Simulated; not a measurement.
**Cu3Pt: response to strain**

Cu3Pt is deformed so: equal xy, yz and zx engineering shear strains of -2 %. What stress and forces result, by LAPW, PAW and all-electron datasets made for the crystal?

Computed with an electronic-structure code (DFT LDA, scalar-relativistic, unless a step's input says otherwise).

### Step 1. The starting structure

It takes space group Pm-3m (No. 221, cubic). The conventional cell has a = 3.710 Å, b = 3.710 Å, c = 3.710 Å, α = 90.00°, β = 90.00°, γ = 90.00°. Around Cu (site symmetry 4/mmm) lie 8 Cu at 2.62 Å and 4 Pt at 2.62 Å. Pt (site symmetry m-3m) is surrounded by 12 Cu at 2.62 Å.

As a file:

```xyz
4
Lattice="3.7100 0.0000 0.0000 0.0000 3.7100 0.0000 0.0000 0.0000 3.7100" Properties=species:S:1:pos:R:3 pbc="T T T"
Cu    0.0000    1.8550    1.8550
Cu    1.8550    0.0000    1.8550
Cu    1.8550    1.8550    0.0000
Pt    0.0000    0.0000    0.0000
```

Atoms are numbered in the order of the input: Cu1, Cu2, Cu3, Pt4.

### Step 2. After the deformation

Space group Pm-3m before, R-3m after.

### Step 3. LAPW, all electrons

input.yaml reads:

```yaml
crystal:
  lattice:
    - [3.71, -0.0371, -0.0371]
    - [-0.0371, 3.71, -0.0371]
    - [-0.0371, -0.0371, 3.71]
  atoms:
    - { symbol: Cu, position: [0.0, 0.5, 0.5] }
    - { symbol: Cu, position: [0.5, 0.0, 0.5] }
    - { symbol: Cu, position: [0.5, 0.5, 0.0] }
    - { symbol: Pt, position: [0.0, 0.0, 0.0] }
kpoints:
  mp_grid: { grid: [9, 9, 9] }
  band_path:
    path:
      - [0.0, 0.0, 0.0]
      - [0.5, 0.0, 0.0]
      - [0.5, -0.5, 0.5]
      - [0.4804921086, -0.5195078914, 0.4804921086]
      - [0.4804921086, 0.4804921086, 0.4804921086]
      - [0.0, 0.0, 0.0]
      - [0.5, -0.5, 0.0]
    npoints: 5
scf:
  occupations: { method: fermi_dirac, width: 0.05 }
hamiltonian:
  xc: lda
  pseudopotentials: { kind: all_electron, lapw: { basis_error: 0.001 } }
output:
  forces: true
  stress: true
  eigenvalues: true
```

Command:

```bash
$ dft run input.yaml --threads 1 --pin off --max-ram 4096MiB --backend cpu --events-out ev --progress --plain --runs-dir out
```

What it wrote:

```text
LAPW: plane waves up to 8.863 Å⁻¹, error target 1.0e-3 eV per atom; small_component_spin mean_spin; Cu in spheres of 1.270 Å, 19 of its electrons in bands, Dirac shells []; Pt in spheres of 1.328 Å, 42 of its electrons in bands, Dirac shells []
Engine: dft
Pseudopotentials: kind: all_electron
Pseudopotential: Cu, LAPW, valence charge 19, Koelling and Harmon's equation, gaussian nucleus
Pseudopotential: Pt, LAPW, valence charge 42, Koelling and Harmon's equation, gaussian nucleus
Functional definition: SPW92
  exchange = slater_x
  correlation = pw_c
Crystal: 4 atoms, lattice volume = 51.049 Å³
Basis set: ecut = 299.2905528598257 eV, 611 PW (Γ), exchange–correlation at level 2
Bands: 60, of which v1, the nominal top of the filled ones, is band 50 counted from 1 (49 counted from 0)
Symmetry: 12 space group operations
Space group: R-3m (ITA 166), of the structure as read, at distance tolerance 3.7e-5 Å
k-points: 85 of 729
Non-local potential: Cu, projectors of the file, none
Non-local potential: Pt, projectors of the file, none
Initial density: superposition of atomic densities (chi_scale 0.1, normalization cell, long waves kept (reshape's long-wave potential 0.00 eV rms))
Initial wavefunctions: plane waves of lowest kinetic energy (no species holds an atomic orbital)
Functional: x = slater, c = lda
iter 1 solved again at ethr=1.16e-3 eV; its pass at ethr=1.00e-1 eV (dr2=1.15e0 eV) is discarded
SCF iter   1: F=—  HF=-635577.977175 eV  |F-HF|=—  |Δ(HF+E_count)|=         —  Δρ=5.15e-2  dr2=1.15e0  ethr=1.16e-3  ⟨swp⟩=2.0  Hψ=33578  notcnv=0
preconditioner: auto → Kerker (q_TF=auto, 3.047 Å⁻¹)  [metal: Δε(μ)=0.004 eV  Ē_g=10.916 eV  σ=0.050 eV  W_gap=0.02  n_scr=26 (ndim 8)  ℏωp=34.1 eV  f_vac=0.000  D(μ)=3.69/eV (n_scr^D=32)]
SCF iter   2: F=—  HF=-635583.191792 eV  |F-HF|=—  |Δ(HF+E_count)|=    5.21e0  Δρ=5.89e-2  dr2=3.04e0  ethr=1.16e-3  ⟨swp⟩=3.0  Hψ=17222  notcnv=0  recentre
iter 3 solved again at ethr=6.01e-5 eV; its pass at ethr=1.16e-3 eV (dr2=5.95e-2 eV) is discarded
SCF iter   3: F=—  HF=-635574.707660 eV  |F-HF|=—  |Δ(HF+E_count)|=    8.48e0  Δρ=1.17e-2  dr2=5.95e-2  ethr=6.01e-5  ⟨swp⟩=2.0  Hψ=26195  notcnv=0
SCF iter   4: F=—  HF=-635574.668358 eV  |F-HF|=—  |Δ(HF+E_count)|=   3.93e-2  Δρ=8.99e-3  dr2=4.22e-2  ethr=6.01e-5  ⟨swp⟩=2.0  Hψ=14619  notcnv=0
SCF iter   5: F=—  HF=-635574.646239 eV  |F-HF|=—  |Δ(HF+E_count)|=   2.21e-2  Δρ=3.61e-3  dr2=9.02e-3  ethr=4.26e-5  ⟨swp⟩=2.0  Hψ=14230  notcnv=0
SCF iter   6: F=—  HF=-635574.646306 eV  |F-HF|=—  |Δ(HF+E_count)|=   6.78e-5  Δρ=1.31e-3  dr2=9.50e-4  ethr=9.11e-6  ⟨swp⟩=2.0  Hψ=14641  notcnv=0
SCF iter   7: F=—  HF=-635574.645965 eV  |F-HF|=—  |Δ(HF+E_count)|=   3.42e-4  Δρ=7.00e-4  dr2=4.84e-4  ethr=9.59e-7  ⟨swp⟩=2.1  Hψ=14651  notcnv=0
SCF iter   8: F=—  HF=-635574.645485 eV  |F-HF|=—  |Δ(HF+E_count)|=   4.80e-4  Δρ=1.78e-4  dr2=1.93e-5  ethr=4.89e-7  ⟨swp⟩=2.0  Hψ=14638  notcnv=0
SCF iter   9: F=—  HF=-635574.645477 eV  |F-HF|=—  |Δ(HF+E_count)|=   7.26e-6  Δρ=1.16e-4  dr2=8.67e-6  ethr=1.95e-8  ⟨swp⟩=2.0  Hψ=14638  notcnv=0
SCF iter  10: F=—  HF=-635574.645472 eV  |F-HF|=—  |Δ(HF+E_count)|=   5.24e-6  Δρ=2.07e-5  dr2=3.27e-7  ethr=8.76e-9  ⟨swp⟩=2.0  Hψ=14638  notcnv=0
SCF iter  11: F=-635574.645472 eV  HF=-635574.645472 eV  |F-HF|=9.08e-8  |Δ(HF+E_count)|=   1.28e-7  Δρ=9.06e-6  dr2=5.80e-8  ethr=3.30e-10  ⟨swp⟩=2.0  Hψ=14638  notcnv=0
SCF 1 converged in 11 iterations: F = -635574.645472 eV  dr2 = 5.80e-8
NSCF: frozen V_eff on 31 k-points
SCF converged after 11 iterations
Free energy (F): -635574.645472 eV
Harris-Foulkes:  -635574.645472 eV  (|F-HF|=9.08e-8)
Internal energy: -635574.631671 eV  (E = F + TS)
E sigma→0 (E₀):  -635574.638572 eV
Entropy (-TS):   -0.013801 eV (-3.450 meV/atom)
Fermi energy:    19.245078 eV
--- Per-component energies (eV) ---
  E_band       = -4589.964857
  E_kinetic    = 705563.334210
  E_xc         = -14723.208524
  E_electrostatic = -1326414.757356  (all electrons and nuclei)
  E_smearing   = -0.013801  (= −TS)
  E_closure    = 0.000000  (closes the sum)
  E_atoms      = -635552.456777  (free atoms, spherical and without spin; not in F)
  Σ components = -635574.645472   (vs F -635574.645472, Δ=0.00e0)
  Basis errors (estimates in eV, not in F): energy 2.5e-4 per atom: plane waves 2.1e-4 (1.1e-4 summed), levels above the bands 2.1e-120, relativity 4.7e-9, radial functions 3.9e-5, core shells 4.1e-7; eigenvalues (radial functions only) 7.9e-7; not estimated: angular momenta, meshes, grids; target (lapw.basis_error) 1.0e-3; muffin-tin radii Cu 1.270 Å, Pt 1.328 Å
--- Forces (eV/Å), atoms counted from 1 ---
  atom   1  Cu     0.00000000     0.00000000    -0.00000000
  atom   2  Cu     0.00000000    -0.00000000     0.00000000
  atom   3  Cu     0.00000000     0.00000000     0.00000000
  atom   4  Pt    -0.00000000    -0.00000000    -0.00000000
  max |Σ_I F_I| component: 2.10e-30 eV/Å
--- Stress (GPa, compression-positive) ---
      -11.911928       1.394371       1.394371
        1.394371     -11.911928       1.394371
        1.394371       1.394371     -11.911928
  P = ⅓ Tr σ = -11.9119 GPa (-119.119 kbar)
--- Band table (eV; the first three rows and the last of 85) ---
  k-point 0: bands = ["-283.1221", "-283.1199", "-283.1199", "-283.1069", "-283.1069", "-92.0571", "-92.0470", "-92.0470", "-78.7437", "-49.9169", "-49.9169", "-49.8926", "-49.8674", "-49.8674", "-49.8674", "-49.8621", "-49.8443", "-49.8443", "-47.3380", "-47.3310", "-47.3310", "-47.3239", "-47.3225", "-47.3225", "-47.3183", "-32.8826", "-32.8670", "-32.8670", "10.0018", "13.8224", "13.8224", "14.6585", "14.6759", "14.6759", "14.8969", "16.4948", "16.4948", "16.6777", "17.4707", "17.4707", "17.9207", "18.0517", "18.0517", "18.0677", "18.5979", "18.5979", "19.1292", "19.1594", "19.1594", "21.0808", "21.0808", "21.1389", "26.3861", "28.0283", "28.0283", "30.3949", "30.9488", "30.9488", "33.0667", "33.0667"]
  k-point 1: bands = ["-283.1221", "-283.1199", "-283.1199", "-283.1069", "-283.1069", "-92.0568", "-92.0472", "-92.0470", "-78.7436", "-49.9162", "-49.9153", "-49.8915", "-49.8678", "-49.8674", "-49.8674", "-49.8632", "-49.8455", "-49.8449", "-47.3380", "-47.3310", "-47.3310", "-47.3239", "-47.3225", "-47.3225", "-47.3183", "-32.8829", "-32.8676", "-32.8670", "10.1564", "13.8909", "13.8963", "14.7082", "14.7234", "14.7309", "14.9379", "16.4690", "16.5349", "16.6914", "17.4283", "17.4840", "17.8709", "17.8926", "17.9099", "18.0571", "18.4968", "18.5422", "18.7967", "18.8071", "19.1435", "20.3734", "21.6312", "21.6650", "26.7375", "27.8612", "28.7043", "30.3598", "30.8040", "30.9496", "32.4632", "32.6691"]
  k-point 2: bands = ["-283.1221", "-283.1199", "-283.1199", "-283.1069", "-283.1069", "-92.0560", "-92.0480", "-92.0470", "-78.7436", "-49.9144", "-49.9105", "-49.8887", "-49.8701", "-49.8675", "-49.8675", "-49.8653", "-49.8489", "-49.8466", "-47.3380", "-47.3310", "-47.3310", "-47.3239", "-47.3225", "-47.3225", "-47.3183", "-32.8840", "-32.8691", "-32.8671", "10.6091", "14.0199", "14.0987", "14.8390", "14.8753", "14.8953", "15.0657", "16.3535", "16.6543", "16.7788", "17.3089", "17.4184", "17.4215", "17.5185", "17.7641", "18.0564", "18.1490", "18.2855", "18.3130", "18.4202", "19.0736", "19.1317", "22.7446", "22.7777", "27.0544", "27.4634", "29.9001", "29.9095", "30.5268", "30.7143", "31.3428", "32.6551"]
  k-point 84: bands = ["-283.1221", "-283.1199", "-283.1199", "-283.1069", "-283.1069", "-92.0510", "-92.0507", "-92.0493", "-78.7434", "-49.9327", "-49.8975", "-49.8972", "-49.8935", "-49.8611", "-49.8603", "-49.8477", "-49.8469", "-49.8452", "-47.3380", "-47.3310", "-47.3310", "-47.3239", "-47.3225", "-47.3225", "-47.3183", "-32.8879", "-32.8729", "-32.8728", "13.6774", "13.7434", "13.7844", "14.4178", "16.2055", "16.2158", "16.4426", "16.5120", "16.5251", "16.6702", "16.6816", "16.7016", "17.6355", "17.6519", "17.7612", "17.9459", "18.2311", "18.2765", "18.4119", "18.4987", "18.5409", "19.2755", "19.4474", "19.6222", "23.2682", "24.5953", "24.9280", "25.0914", "37.4215", "37.5989", "37.8198", "38.0558"]
```

Wall time 1.8 min (1 thread of Arm Neoverse V2, shared host); peak memory 0.9 GiB.

Result: pressure -11.91 GPa; no gap.

### Step 4. PAW on the default files

input.yaml reads:

```yaml
crystal:
  lattice:
    - [3.71, -0.0371, -0.0371]
    - [-0.0371, 3.71, -0.0371]
    - [-0.0371, -0.0371, 3.71]
  atoms:
    - { symbol: Cu, position: [0.0, 0.5, 0.5] }
    - { symbol: Cu, position: [0.5, 0.0, 0.5] }
    - { symbol: Cu, position: [0.5, 0.5, 0.0] }
    - { symbol: Pt, position: [0.0, 0.0, 0.0] }
kpoints:
  mp_grid: { grid: [9, 9, 9] }
scf:
  occupations: { method: fermi_dirac, width: 0.05 }
hamiltonian:
  xc: lda
  pseudopotentials: { kind: paw }
output:
  forces: true
  stress: true
  eigenvalues: true
  efg: { contact_densities: true }
```

Command:

```bash
$ dft run input.yaml --threads 1 --pin off --max-ram 4096MiB --backend cpu --events-out ev --progress --plain --runs-dir out
```

What it wrote:

```text
Pt: output.efg is read without spin–orbit coupling, which moves field gradients at and beside such atoms by some per cent and up to a factor of two; PAW files take it under magnetization.noncollinear and magnetization.spin_orbit
[... 1 set-up line as earlier in the session ...]
Pseudopotentials: kind: paw
Pseudopotential: Cu, paw, valence charge 19, recommended cutoff 420 eV (normal)
Pseudopotential: Pt, paw, valence charge 18, recommended cutoff 420 eV (normal)
[... 3 set-up lines as earlier in the session ...]
Crystal: 4 atoms, lattice volume = 51.049 Å³
Basis set: ecut = 420 eV, 1003 PW (Γ)
Bands: 45, of which v1, the nominal top of the filled ones, is band 38 counted from 1 (37 counted from 0)
[... 2 set-up lines as earlier in the session ...]
k-points: 85 of 729
Non-local potential: Cu, projectors of the file, l = 0: 3, l = 1: 2, l = 2: 3, l = 3: 1
Non-local potential: Pt, projectors of the file, l = 0: 3, l = 1: 2, l = 2: 2, l = 3: 1
PAW form: soft (Blöchl's): semilocal exchange-correlation on the pseudo side does not see the compensation charge
PAW frozen core: Cu, regenerated for the run's functional, and the local potential with it (the file was generated under x = pbe(κ = 0.804, μ = 0.2195149727645171), c = pbe(β = 0.06672455060314922))
PAW frozen core: Pt, regenerated for the run's functional, and the local potential with it (the file was generated under x = pbe(κ = 0.804, μ = 0.2195149727645171), c = pbe(β = 0.06672455060314922))
PAW one-centre angular grid: Cu, 590 points (default); XC on 64 Gauss nodes
PAW one-centre angular grid: Pt, 590 points (default); XC on 64 Gauss nodes
Initial density: superposition of atomic densities (neutral atoms: chi_scale 0, normalization atom), corrected by the library's trained network
Initial wavefunctions: pseudopotential atomic-orbital guess
[... 1 set-up line as earlier in the session ...]
SCF iter   1: F=—  HF=-31912.541442 eV  |F-HF|=—  |Δ(HF+E_count)|=         —  Δρ=2.07e-2  dr2=9.96e-2  ethr=1.77e-3  ⟨swp⟩=6.1  Hψ=12985  notcnv=0  defer=12
preconditioner: auto → Kerker (q_TF=auto, 2.909 Å⁻¹)  [metal: Δε(μ)=0.049 eV  Ē_g=9.671 eV  σ=0.050 eV  W_gap=0.23  n_scr=18 (ndim 8)  ℏωp=34.1 eV  f_vac=0.000  D(μ)=1.80/eV (n_scr^D=18)]
SCF iter   2: F=—  HF=-31912.518671 eV  |F-HF|=—  |Δ(HF+E_count)|=   2.28e-2  Δρ=3.12e-3  dr2=3.59e-3  ethr=1.33e-4  ⟨swp⟩=2.0  Hψ=6615  notcnv=0  defer=153
SCF iter   3: F=—  HF=-31912.517677 eV  |F-HF|=—  |Δ(HF+E_count)|=   9.93e-4  Δρ=2.42e-3  dr2=1.56e-3  ethr=4.78e-6  ⟨swp⟩=2.6  Hψ=5290  notcnv=0  defer=153
SCF iter   4: F=—  HF=-31912.517242 eV  |F-HF|=—  |Δ(HF+E_count)|=   4.35e-4  Δρ=8.59e-4  dr2=2.61e-4  ethr=2.09e-6  ⟨swp⟩=1.0  Hψ=3672  notcnv=0  defer=153
SCF iter   5: F=—  HF=-31912.517183 eV  |F-HF|=—  |Δ(HF+E_count)|=   5.97e-5  Δρ=1.90e-4  dr2=3.25e-5  ethr=3.48e-7  ⟨swp⟩=1.7  Hψ=3967  notcnv=0  defer=153
SCF iter   6: F=—  HF=-31912.517172 eV  |F-HF|=—  |Δ(HF+E_count)|=   1.08e-5  Δρ=3.84e-5  dr2=1.60e-6  ethr=4.33e-8  ⟨swp⟩=1.6  Hψ=3909  notcnv=0  defer=153
SCF iter   7: F=-31912.517171 eV  HF=-31912.517171 eV  |F-HF|=6.79e-8  |Δ(HF+E_count)|=   3.53e-7  Δρ=1.00e-5  dr2=9.83e-8  ethr=1.33e-10  ⟨swp⟩=6.7  Hψ=17777  notcnv=0
SCF 1 converged in 7 iterations: F = -31912.517171 eV  dr2 = 9.83e-8
SCF converged after 7 iterations
Free energy (F): -31912.517171 eV
Harris-Foulkes:  -31912.517171 eV  (|F-HF|=6.79e-8)
Internal energy: -31912.503366 eV  (E = F + TS)
E sigma→0 (E₀):  -31912.510268 eV
Entropy (-TS):   -0.013806 eV (-3.451 meV/atom)
Fermi energy:    17.729902 eV
--- Per-component energies (eV) ---
  E_band       = -1210.086530
  E_kinetic    = 1539.946401
  E_local      = -13850.628430  (includes V_loc(G=0)·N_el)
  E_nonlocal   = 1392.774745
  E_hartree    = 6006.496331
  E_xc         = -527.490407
  E_vxc        = -649.139805  (∫ρ·V_xc dr)
  E_paw        = -13960.094910  (= ΣΔE_a)
  E_vpaw       = -1656.036290  (= ΣTr[D̂ρ^β])
  E_aug_tail   = 0.000685  (compensation charges beyond the density's cutoff)
  E_ewald      = -12515.320630
  E_core_change = 1.812850  (= ΣΔE_core)
  E_smearing   = -0.013806  (= −TS)
  E_closure    = -0.000000  (closes the sum)
  Σ components = -31912.517171   (vs F -31912.517171, Δ=0.00e0)
--- Forces (eV/Å), atoms counted from 1 ---
  atom   1  Cu     0.00000000     0.00000000     0.00000000
  atom   2  Cu     0.00000000     0.00000000    -0.00000000
  atom   3  Cu     0.00000000    -0.00000000     0.00000000
  atom   4  Pt    -0.00000000     0.00000000     0.00000000
  max |Σ_I F_I| component: 8.41e-29 eV/Å
--- Stress (GPa, compression-positive) ---
      -11.892468       1.396739       1.396739
        1.396739     -11.892468       1.396739
        1.396739       1.396739     -11.892468
  P = ⅓ Tr σ = -11.8925 GPa (-118.925 kbar)
--- PAW observables at the nuclei: V_zz in 10²¹ V/m², potentials from the cell's mean, atoms counted from 1 ---
  atom   1  Cu V_zz =    +2.534986   η = 0.1789   by run symmetry: allowed
            electrostatic potential = -3764.743623 V   contact ρ = 146777.300826 e/Å³
  atom   2  Cu V_zz =    +2.534986   η = 0.1789   by run symmetry: allowed
            electrostatic potential = -3764.743623 V   contact ρ = 146777.300826 e/Å³
  atom   3  Cu V_zz =    +2.534986   η = 0.1789   by run symmetry: allowed
            electrostatic potential = -3764.743623 V   contact ρ = 146777.300826 e/Å³
  atom   4  Pt V_zz =    -0.405868   η = 0.0000   by run symmetry: allowed
            electrostatic potential = -16120.526482 V   contact ρ = 12038599.699171 e/Å³
--- Band table (eV; the first three rows and the last of 85) ---
  k-point 0: bands = ["-93.5787", "-93.5688", "-93.5688", "-80.2808", "-51.4342", "-51.4342", "-51.4086", "-51.3836", "-51.3836", "-51.3834", "-51.3799", "-51.3604", "-51.3604", "-34.4147", "-34.3983", "-34.3983", "8.4819", "12.3088", "12.3088", "13.1443", "13.1616", "13.1616", "13.3825", "14.9792", "14.9792", "15.1613", "15.9555", "15.9555", "16.4067", "16.5368", "16.5368", "16.5528", "17.0827", "17.0827", "17.6133", "17.6435", "17.6435", "19.5657", "19.5657", "19.6240", "24.8730", "26.5089", "26.5089", "28.8695", "29.4221"]
  k-point 1: bands = ["-93.5785", "-93.5691", "-93.5688", "-80.2808", "-51.4336", "-51.4326", "-51.4075", "-51.3840", "-51.3836", "-51.3834", "-51.3809", "-51.3617", "-51.3611", "-34.4150", "-34.3989", "-34.3983", "8.6367", "12.3771", "12.3826", "13.1940", "13.2090", "13.2165", "13.4234", "14.9534", "15.0193", "15.1751", "15.9131", "15.9689", "16.3569", "16.3776", "16.3948", "16.5423", "16.9816", "17.0271", "17.2810", "17.2915", "17.6276", "18.8584", "20.1159", "20.1499", "25.2239", "26.3428", "27.1842", "28.8344", "29.2777"]
  k-point 2: bands = ["-93.5777", "-93.5698", "-93.5688", "-80.2808", "-51.4318", "-51.4279", "-51.4047", "-51.3869", "-51.3837", "-51.3835", "-51.3823", "-51.3650", "-51.3627", "-34.4161", "-34.4004", "-34.3983", "9.0898", "12.5057", "12.5849", "13.3248", "13.3607", "13.3807", "13.5510", "14.8381", "15.1388", "15.2627", "15.7938", "15.9031", "15.9064", "16.0034", "16.2498", "16.5415", "16.6339", "16.7705", "16.7975", "16.9050", "17.5583", "17.6160", "21.2291", "21.2622", "25.5401", "25.9469", "28.3756", "28.3863", "29.0036"]
  k-point 84: bands = ["-93.5728", "-93.5725", "-93.5711", "-80.2806", "-51.4501", "-51.4141", "-51.4137", "-51.4097", "-51.3782", "-51.3775", "-51.3638", "-51.3630", "-51.3613", "-34.4200", "-34.4041", "-34.4040", "12.1621", "12.2282", "12.2693", "12.9047", "14.6895", "14.6997", "14.9269", "14.9961", "15.0095", "15.1545", "15.1663", "15.1864", "16.1209", "16.1362", "16.2452", "16.4309", "16.7157", "16.7614", "16.8961", "16.9831", "17.0251", "17.7595", "17.9318", "18.1065", "21.7568", "23.0782", "23.4111", "23.5741", "35.8913"]
```

It took 9.4 s on 1 thread of Arm Neoverse V2, shared host; peak memory 0.48 GiB.

This run gives: pressure -11.89 GPa; no gap; Vzz Cu1 2.53 (η = 0.18), Pt4 -0.41 (η = 0.00) (10²¹ V/m²).

(Part 1 of 2 ends here.)
